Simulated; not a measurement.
# SiEt2(OtBu)2 (C₁₂H₂₈O₂Si): a spread of methods and bases

Aim: run SiEt2(OtBu)2 (C₁₂H₂₈O₂Si) under a spread of inputs, and see what each costs and gives.

Program: an electronic-structure code, Gaussian basis. Level of theory: the settings change from run to run. These are calculated values, not measurements.

## (1) The molecule

The geometry comes from an earlier relaxation with r2SCAN-D4/def2-SVP; it is a stationary point, not always the lowest conformer.

43 atoms, charge 0, spin multiplicity 1.

Atoms are counted from 1 here; the program's logs count them from 0.

Bond lengths: Si1–C2 1.878 Å, Si1–C9 1.886 Å, Si1–O16 1.662 Å, Si1–O30 1.674 Å, C2–C3 1.534 Å, C2–H4 1.107 Å, C2–H5 1.106 Å, C3–H6 1.102 Å, C3–H7 1.102 Å, C3–H8 1.102 Å, C9–C10 1.533 Å, C9–H11 1.106 Å, C9–H12 1.106 Å, C10–H13 1.103 Å, C10–H14 1.102 Å, C10–H15 1.102 Å, O16–C17 1.434 Å, C17–C18 1.530 Å and more. Angles: C2–Si1–C9 113.5°, C2–Si1–O16 104.4°, C2–Si1–O30 112.3°, C9–Si1–O16 110.0°, C9–Si1–O30 109.6°, O16–Si1–O30 106.7°, Si1–C2–C3 114.8°, Si1–C2–H4 109.7°, Si1–C2–H5 105.9°, C3–C2–H4 110.4°, C3–C2–H5 109.8°, H4–C2–H5 105.8°, C2–C3–H6 111.8°, C2–C3–H7 111.7°, C2–C3–H8 110.8°, H6–C3–H7 107.1°, H6–C3–H8 107.8°, H7–C3–H8 107.4° and more.

## (2) HSE06/aug-cc-pVDZ

Options: atoms shaken by 0.03 Å, density fitting with def2-universal-jkfit, D3(BJ) with three-body dispersion.

in.yaml

```yaml
crystal:
  periodic: [false, false, false]
  atoms:
    - {symbol: Si, position_ang: [0.406221, 0.303228, 0.415143]}
    - {symbol: C, position_ang: [0.673783, 0.544412, 2.214661]}
    - {symbol: C, position_ang: [1.069117, 1.911459, 2.667745]}
    - {symbol: H, position_ang: [1.485857, -0.195319, 2.631336]}
    - {symbol: H, position_ang: [-0.163644, 0.147792, 2.704161]}
    - {symbol: H, position_ang: [1.074215, 2.025287, 3.793185]}
    - {symbol: H, position_ang: [2.037289, 2.296711, 2.283518]}
    - {symbol: H, position_ang: [0.293426, 2.597672, 2.269059]}
    - {symbol: C, position_ang: [2.018930, 0.698450, -0.614734]}
    - {symbol: C, position_ang: [2.323275, 2.059657, -0.886507]}
    - {symbol: H, position_ang: [1.860583, 0.197894, -1.572033]}
    - {symbol: H, position_ang: [2.928053, 0.093829, -0.151540]}
    - {symbol: H, position_ang: [3.192550, 2.235587, -1.517721]}
    - {symbol: H, position_ang: [1.489562, 2.701888, -1.275779]}
    - {symbol: H, position_ang: [2.589286, 2.630376, 0.091100]}
    - {symbol: O, position_ang: [-0.696314, 1.399834, 0.021511]}
    - {symbol: C, position_ang: [-1.687625, 1.479163, -1.066549]}
    - {symbol: C, position_ang: [-2.884231, 0.595422, -0.651456]}
    - {symbol: C, position_ang: [-2.092041, 2.963420, -1.215097]}
    - {symbol: C, position_ang: [-1.092348, 0.979728, -2.368616]}
    - {symbol: H, position_ang: [-3.699421, 0.667352, -1.406935]}
    - {symbol: H, position_ang: [-2.528244, -0.452112, -0.513097]}
    - {symbol: H, position_ang: [-3.253201, 0.871246, 0.337669]}
    - {symbol: H, position_ang: [-2.472588, 3.257739, -0.236557]}
    - {symbol: H, position_ang: [-2.837727, 3.021926, -1.952062]}
    - {symbol: H, position_ang: [-1.204140, 3.526518, -1.412217]}
    - {symbol: H, position_ang: [-0.736851, -0.042179, -2.288101]}
    - {symbol: H, position_ang: [-0.246823, 1.541600, -2.659232]}
    - {symbol: H, position_ang: [-1.879127, 1.047949, -3.233573]}
    - {symbol: O, position_ang: [-0.172672, -1.265607, -0.010183]}
    - {symbol: C, position_ang: [0.220207, -2.538127, 0.347955]}
    - {symbol: C, position_ang: [-0.368738, -2.954732, 1.729652]}
    - {symbol: C, position_ang: [-0.446821, -3.461354, -0.777479]}
    - {symbol: C, position_ang: [1.738481, -2.746896, 0.358104]}
    - {symbol: H, position_ang: [-0.216219, -3.949973, 1.913103]}
    - {symbol: H, position_ang: [0.025998, -2.349736, 2.429186]}
    - {symbol: H, position_ang: [-1.440196, -2.728338, 1.735199]}
    - {symbol: H, position_ang: [-1.435733, -3.233264, -0.829941]}
    - {symbol: H, position_ang: [-0.289653, -4.523677, -0.547358]}
    - {symbol: H, position_ang: [-0.048718, -3.119051, -1.831176]}
    - {symbol: H, position_ang: [2.188388, -2.130513, 1.129962]}
    - {symbol: H, position_ang: [2.170610, -2.388851, -0.680383]}
    - {symbol: H, position_ang: [2.014958, -3.816212, 0.509819]}
basis:
  gaussian: {orbitals: aug-cc-pVDZ, fitting: {mean_field: def2-universal-jkfit}}
hamiltonian: {xc: {name: HSE06}, dispersion: d3bjatm}
```

Run with:

```sh
$ dft run in.yaml --threads 2 --pin off --events-out ev --progress --plain --max-ram 32768MiB --backend cuda --devices 0, --max-vram 18GiB
```

The program printed:

```text
Functional definition: HSE06
  name "HSE06"
  cite "Heyd, Scuseria & Ernzerhof, J. Chem. Phys. 118, 8207 (2003) doi:10.1063/1.1564060"
  cite "Krukau, Vydrov, Izmaylov & Scuseria, J. Chem. Phys. 125, 224106 (2006) doi:10.1063/1.2404663"
  cite "Heyd & Scuseria, J. Chem. Phys. 120, 7274 (2004) doi:10.1063/1.1668634"
  cite "Ernzerhof & Perdew, J. Chem. Phys. 109, 3313 (1998) doi:10.1063/1.476928"
  cite "Perdew, Burke & Ernzerhof, Phys. Rev. Lett. 77, 3865 (1996) doi:10.1103/PhysRevLett.77.3865"
  parent pbe
  parameter a = 0.25
  parameter omega = 0.11/bohr
  # The whole range is PBE's own exchange, as in plane waves. The composition of these papers is wPBEh.
  exchange = pbe_x - a*pbe_x_sr(omega) + a*exact_x_sr(omega)
  correlation = pbe_c
1686 factors; integrals over basis functions are off by at most 2.5e-1 eV
1686 factors; integrals over basis functions are off by at most 2.5e-7 eV
mean field evaluation 1: about -24806.0921 eV, gradient 1.4e2 eV
mean field evaluation 2: about -24763.7482 eV, gradient 1.8e2 eV
mean field evaluation 4: about -24851.1372 eV, gradient 1.4e1 eV
mean field evaluation 8: about -24851.5291 eV, gradient 3.5e-1 eV
mean field evaluation 16: about -24851.5294 eV, gradient 2.5e-4 eV
mean field -24851.52939811 eV, -913.2768604087 hartree, gradient 5.4e-5 eV, S^2 0.000000; 0 other end points of the search recorded, 0 dependent functions left out
reference -24851.52959129 eV, -913.2768675083 hartree; 65, 65 occupied and 536, 536 virtual orbitals, 1686 factors
Total energy: -24852.46218312 eV, -913.3111396256 hartree
```

Wall time 7.5 s (1 × H100 (card shared with other runs) with 2 threads of AMD EPYC 7R13, shared host); peak host memory 1.1 GiB.

## (3) wB97M-V/def2-SVPD

This run has unrestricted orbitals, coordinates scaled by 0.96, density fitting with def2-universal-jkfit.

in.yaml

```yaml
crystal:
  periodic: [false, false, false]
  atoms:
    - {symbol: Si, position_ang: [0.444169, 0.285327, 0.370549]}
    - {symbol: C, position_ang: [0.689314, 0.490629, 2.144596]}
    - {symbol: C, position_ang: [1.005882, 1.864241, 2.569812]}
    - {symbol: H, position_ang: [1.437853, -0.182902, 2.483324]}
    - {symbol: H, position_ang: [-0.214418, 0.171564, 2.602196]}
    - {symbol: H, position_ang: [1.023877, 1.955068, 3.623994]}
    - {symbol: H, position_ang: [1.953060, 2.175397, 2.214733]}
    - {symbol: H, position_ang: [0.288650, 2.547307, 2.198234]}
    - {symbol: C, position_ang: [1.935423, 0.603816, -0.606171]}
    - {symbol: C, position_ang: [2.261515, 2.023087, -0.818507]}
    - {symbol: H, position_ang: [1.796861, 0.119913, -1.541283]}
    - {symbol: H, position_ang: [2.754119, 0.102860, -0.151226]}
    - {symbol: H, position_ang: [3.099442, 2.143673, -1.453895]}
    - {symbol: H, position_ang: [1.448918, 2.541966, -1.253892]}
    - {symbol: H, position_ang: [2.483831, 2.516590, 0.090361]}
    - {symbol: O, position_ang: [-0.687470, 1.348125, 0.000943]}
    - {symbol: C, position_ang: [-1.616299, 1.402331, -1.013207]}
    - {symbol: C, position_ang: [-2.771282, 0.586605, -0.616825]}
    - {symbol: C, position_ang: [-1.989733, 2.814060, -1.135892]}
    - {symbol: C, position_ang: [-1.041853, 0.906495, -2.271399]}
    - {symbol: H, position_ang: [-3.537295, 0.631363, -1.345039]}
    - {symbol: H, position_ang: [-2.472685, -0.419048, -0.493218]}
    - {symbol: H, position_ang: [-3.159910, 0.935608, 0.302330]}
    - {symbol: H, position_ang: [-2.359478, 3.170999, -0.212510]}
    - {symbol: H, position_ang: [-2.734739, 2.947675, -1.874117]}
    - {symbol: H, position_ang: [-1.145839, 3.394413, -1.398243]}
    - {symbol: H, position_ang: [-0.759123, -0.107677, -2.173344]}
    - {symbol: H, position_ang: [-0.191368, 1.473904, -2.542616]}
    - {symbol: H, position_ang: [-1.747000, 0.978369, -3.056206]}
    - {symbol: O, position_ang: [-0.143988, -1.163893, 0.001127]}
    - {symbol: C, position_ang: [0.196586, -2.455676, 0.311701]}
    - {symbol: C, position_ang: [-0.369006, -2.792743, 1.625826]}
    - {symbol: C, position_ang: [-0.404991, -3.290117, -0.734925]}
    - {symbol: C, position_ang: [1.657464, -2.619977, 0.317911]}
    - {symbol: H, position_ang: [-0.197168, -3.808902, 1.863737]}
    - {symbol: H, position_ang: [0.064881, -2.199137, 2.385962]}
    - {symbol: H, position_ang: [-1.412262, -2.619167, 1.625157]}
    - {symbol: H, position_ang: [-1.451923, -3.143129, -0.757011]}
    - {symbol: H, position_ang: [-0.211001, -4.315380, -0.565034]}
    - {symbol: H, position_ang: [-0.014694, -3.023648, -1.681004]}
    - {symbol: H, position_ang: [2.103727, -2.017956, 1.066189]}
    - {symbol: H, position_ang: [2.066482, -2.347320, -0.618569]}
    - {symbol: H, position_ang: [1.921493, -3.624682, 0.515508]}
basis:
  gaussian: {orbitals: def2-SVPD, fitting: {mean_field: def2-universal-jkfit}}
magnetization: {spin_polarized: true, initial_magnetization: 0}
hamiltonian: {xc: {name: wB97M-V}}
output: {forces: true}
```

Launched as before.

The program printed:

```text
Functional definition: wB97M-V
  name "wB97M-V"
  cite "Mardirossian & Head-Gordon, J. Chem. Phys. 144, 214110 (2016) doi:10.1063/1.4952647"
  cite "Becke, J. Chem. Phys. 107, 8554 (1997) doi:10.1063/1.475007"
  cite "Vydrov & Van Voorhis, J. Chem. Phys. 133, 244103 (2010) doi:10.1063/1.3521275"
  # Of w^i u^j: cxij and so on, Table III.
  parameter omega = 0.3/bohr
  parameter cx = 0.15
  parameter cx01 = 1.007
  parameter cx10 = 0.259
  parameter css00 = 0.443
  parameter css04 = -1.437
  parameter css10 = -4.535
  parameter css20 = -3.390
  parameter css43 = 4.278
  parameter cos00 = 1.000
  parameter cos10 = 1.358
  parameter cos20 = 2.924
  parameter cos21 = -8.812
  parameter cos60 = -1.390
  parameter cos61 = 9.142
  parameter b = 6.0
  parameter c = 0.01
  gx(w, u) = 1 - cx + cx01*u + cx10*w
  gss(w, u) = css00 + css04*u^4 + css10*w + css20*w^2 + css43*w^4*u^3
  gos(w, u) = cos00 + cos10*w + (cos20 + cos21*u)*w^2 + (cos60 + cos61*u)*w^6
  exchange = spin_sum(e_x_unif_sr(omega)*gx(b97_w, b97_u_x)) + cx*exact_x_sr(omega) + exact_x_lr(omega)
  correlation = spin_sum(e_c_pw_mod_same_spin*gss(b97_w, b97_u_same))
      + integral(e_c_pw_mod_opposite_spin*gos(b97_w_opposite, b97_u_opposite)) + vv10(b, c)
1686 factors; integrals over basis functions are off by at most 2.0e-1 eV
1686 factors; integrals over basis functions are off by at most 1.1e-6 eV
mean field evaluation 1: about -24833.5817 eV, gradient 6.5e1 eV
mean field evaluation 2: about -24841.5272 eV, gradient 5.0e1 eV
mean field evaluation 4: about -24851.7038 eV, gradient 2.4e0 eV
mean field evaluation 8: about -24851.7455 eV, gradient 1.3e-1 eV
mean field evaluation 16: about -24851.7456 eV, gradient 9.7e-5 eV
mean field -24851.74563556 eV, -913.2848069886 hartree, gradient 2.3e-5 eV, S^2 0.000000; 0 other end points of the search recorded, 0 dependent functions left out
the calculation of the forces begins
reference -24851.74573552 eV, -913.2848106621 hartree; 65, 65 occupied and 469, 469 virtual orbitals, 1686 factors
Total energy: -24851.74573552 eV, -913.2848106621 hartree
Atom 0 at     0.444169     0.285327     0.370549 Å, force     1.055528     0.034948     0.451642 eV/Å
Atom 1 at     0.689314     0.490629     2.144596 Å, force     0.070288    -0.387084    -0.029619 eV/Å
Atom 2 at     1.005882     1.864241     2.569812 Å, force     0.094526     0.325728     0.113185 eV/Å
Atom 3 at     1.437853    -0.182902     2.483324 Å, force     1.025150    -0.961638     0.477909 eV/Å
Atom 4 at    -0.214418     0.171564     2.602196 Å, force    -1.266409    -0.481091     0.621789 eV/Å
Atom 5 at     1.023877     1.955068     3.623994 Å, force     0.036274     0.178849     1.503916 eV/Å
Atom 6 at     1.953060     2.175397     2.214733 Å, force     1.345552     0.483302    -0.476070 eV/Å
Atom 7 at     0.288650     2.547307     2.198234 Å, force    -1.002971     1.041253    -0.491733 eV/Å
Atom 8 at     1.935423     0.603816    -0.606171 Å, force    -0.056281    -0.339134     0.089134 eV/Å
Atom 9 at     2.261515     2.023087    -0.818507 Å, force     0.131746     0.351785    -0.059760 eV/Å
Atom 10 at     1.796861     0.119913    -1.541283 Å, force    -0.188579    -0.713883    -1.293534 eV/Å
Atom 11 at     2.754119     0.102860    -0.151226 Å, force     1.125143    -0.730909     0.626148 eV/Å
Atom 12 at     3.099442     2.143673    -1.453895 Å, force     1.192089     0.223793    -0.907631 eV/Å
Atom 13 at     1.448918     2.541966    -1.253892 Å, force    -1.135868     0.797558    -0.626647 eV/Å
Atom 14 at     2.483831     2.516590     0.090361 Å, force     0.322959     0.750152     1.262563 eV/Å
Atom 15 at    -0.687470     1.348125     0.000943 Å, force    -0.141869     1.411399     1.037366 eV/Å
Atom 16 at    -1.616299     1.402331    -1.013207 Å, force    -0.119900     0.101912    -0.062918 eV/Å
Atom 17 at    -2.771282     0.586605    -0.616825 Å, force    -0.506013    -0.313631     0.080782 eV/Å
Atom 18 at    -1.989733     2.814060    -1.135892 Å, force    -0.258159     0.580809    -0.178863 eV/Å
Atom 19 at    -1.041853     0.906495    -2.271399 Å, force     0.218499    -0.194834    -0.507475 eV/Å
Atom 20 at    -3.537295     0.631363    -1.345039 Å, force    -1.133102     0.024631    -1.026325 eV/Å
Atom 21 at    -2.472685    -0.419048    -0.493218 Å, force     0.330887    -1.465986     0.167134 eV/Å
Atom 22 at    -3.159910     0.935608     0.302330 Å, force    -0.599359     0.484106     1.331393 eV/Å
Atom 23 at    -2.359478     3.170999    -0.212510 Å, force    -0.555643     0.547740     1.326863 eV/Å
Atom 24 at    -2.734739     2.947675    -1.874117 Å, force    -1.088333     0.259623    -1.069456 eV/Å
Atom 25 at    -1.145839     3.394413    -1.398243 Å, force     1.202338     0.876337    -0.395440 eV/Å
Atom 26 at    -0.759123    -0.107677    -2.173344 Å, force     0.400795    -1.453844     0.045595 eV/Å
Atom 27 at    -0.191368     1.473904    -2.542616 Å, force     1.220801     0.803489    -0.432335 eV/Å
Atom 28 at    -1.747000     0.978369    -3.056206 Å, force    -0.976867     0.081703    -1.145562 eV/Å
Atom 29 at    -0.143988    -1.163893     0.001127 Å, force    -1.218675     0.216766    -0.883013 eV/Å
Atom 30 at     0.196586    -2.455676     0.311701 Å, force     0.003709    -0.242630     0.001647 eV/Å
Atom 31 at    -0.369006    -2.792743     1.625826 Å, force    -0.172360    -0.152949     0.509790 eV/Å
Atom 32 at    -0.404991    -3.290117    -0.734925 Å, force    -0.206514    -0.458382    -0.376383 eV/Å
Atom 33 at     1.657464    -2.619977     0.317911 Å, force     0.535277    -0.045754     0.031542 eV/Å
Atom 34 at    -0.197168    -3.808902     1.863737 Å, force     0.223406    -1.461629     0.384103 eV/Å
Atom 35 at     0.064881    -2.199137     2.385962 Å, force     0.594433     0.806177     1.110715 eV/Å
Atom 36 at    -1.412262    -2.619167     1.625157 Å, force    -1.499125     0.225221     0.028075 eV/Å
Atom 37 at    -1.451923    -3.143129    -0.757011 Å, force    -1.508721     0.178275    -0.051447 eV/Å
Atom 38 at    -0.211001    -4.315380    -0.565034 Å, force     0.247848    -1.505735     0.191501 eV/Å
Atom 39 at    -0.014694    -3.023648    -1.681004 Å, force     0.545506     0.350028    -1.379710 eV/Å
Atom 40 at     2.103727    -2.017956     1.066189 Å, force     0.676047     0.828279     1.058499 eV/Å
Atom 41 at     2.066482    -2.347320    -0.618569 Å, force     0.622039     0.370771    -1.340304 eV/Å
Atom 42 at     1.921493    -3.624682     0.515508 Å, force     0.413908    -1.425524     0.282933 eV/Å
Dipole moment:     0.106178    -0.268858    -0.029822 e Å
```

Wall time 19 s (1 × H100 (card shared with other runs) with 2 threads of AMD EPYC 7R13, shared host); peak host memory 1.7 GiB.

Largest force 1.757 eV/Å, dipole 1.40 D, ⟨S²⟩ 0.000.

(Part 1 of 2 ends here.)
